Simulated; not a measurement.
An input for the program (TeAs):

File input.yaml:

```yaml
crystal:
  lattice:
    - [0.0, 2.967667, 2.967667]
    - [2.967667, 0.0, 2.967667]
    - [2.967667, 2.967667, 0.0]
  atoms:
    - { symbol: Te, position: [0.5, 0.5, 0.5] }
    - { symbol: As, position: [0.0, 0.0, 0.0] }
kpoints:
  mp_grid: { grid: [8, 7, 9] }
scf:
  occupations: { method: fixed }
  max_iter: 80
hamiltonian:
  xc: pbesol
  dispersion: d3bj
  pseudopotentials:
    kind: all_electron
    lapw: { basis_error: 0.001 }
    dirac_shells: { As: ["3p"], Te: ["3p", "3d"] }
output: {}
phonons:
  method: fd
  supercell: [1, 1, 1]
```

Potentials or basis: all-electron LAPW, inner shells corrected to Dirac's equation.

Run with:

```console
$ dft run input.yaml --threads 1 --pin off --max-ram 2560MiB --backend cpu --events-out ev --progress --plain --runs-dir out
```

Task: Does this run start?

Result: The run stopped without a result. It printed:

Output:

```text
Error: inconsistent input (scf.occupations.method, magnetization): a σ = 0 step fill (method: fixed, or a smearing width below the step floor) cannot realise an odd electron count (47) without a locked total moment — the per-k integer fill puts the same N_el/2 bands in each spin channel; set magnetization.spin_polarized: true with magnetization.spin_locking.lock_magnetization: hard and an odd magnetization.initial_magnetization (the unpaired electron then fills one channel), or use a smearing method with a finite width, such as fermi_dirac
```

Timing: the PBEsol+D3(BJ) phonon run behind this lasted 0.33 s of wall time on one thread of Intel Xeon Platinum 8488C (Sapphire Rapids), with a peak memory of 0.066 GiB. The host was shared, and the program was a development build.
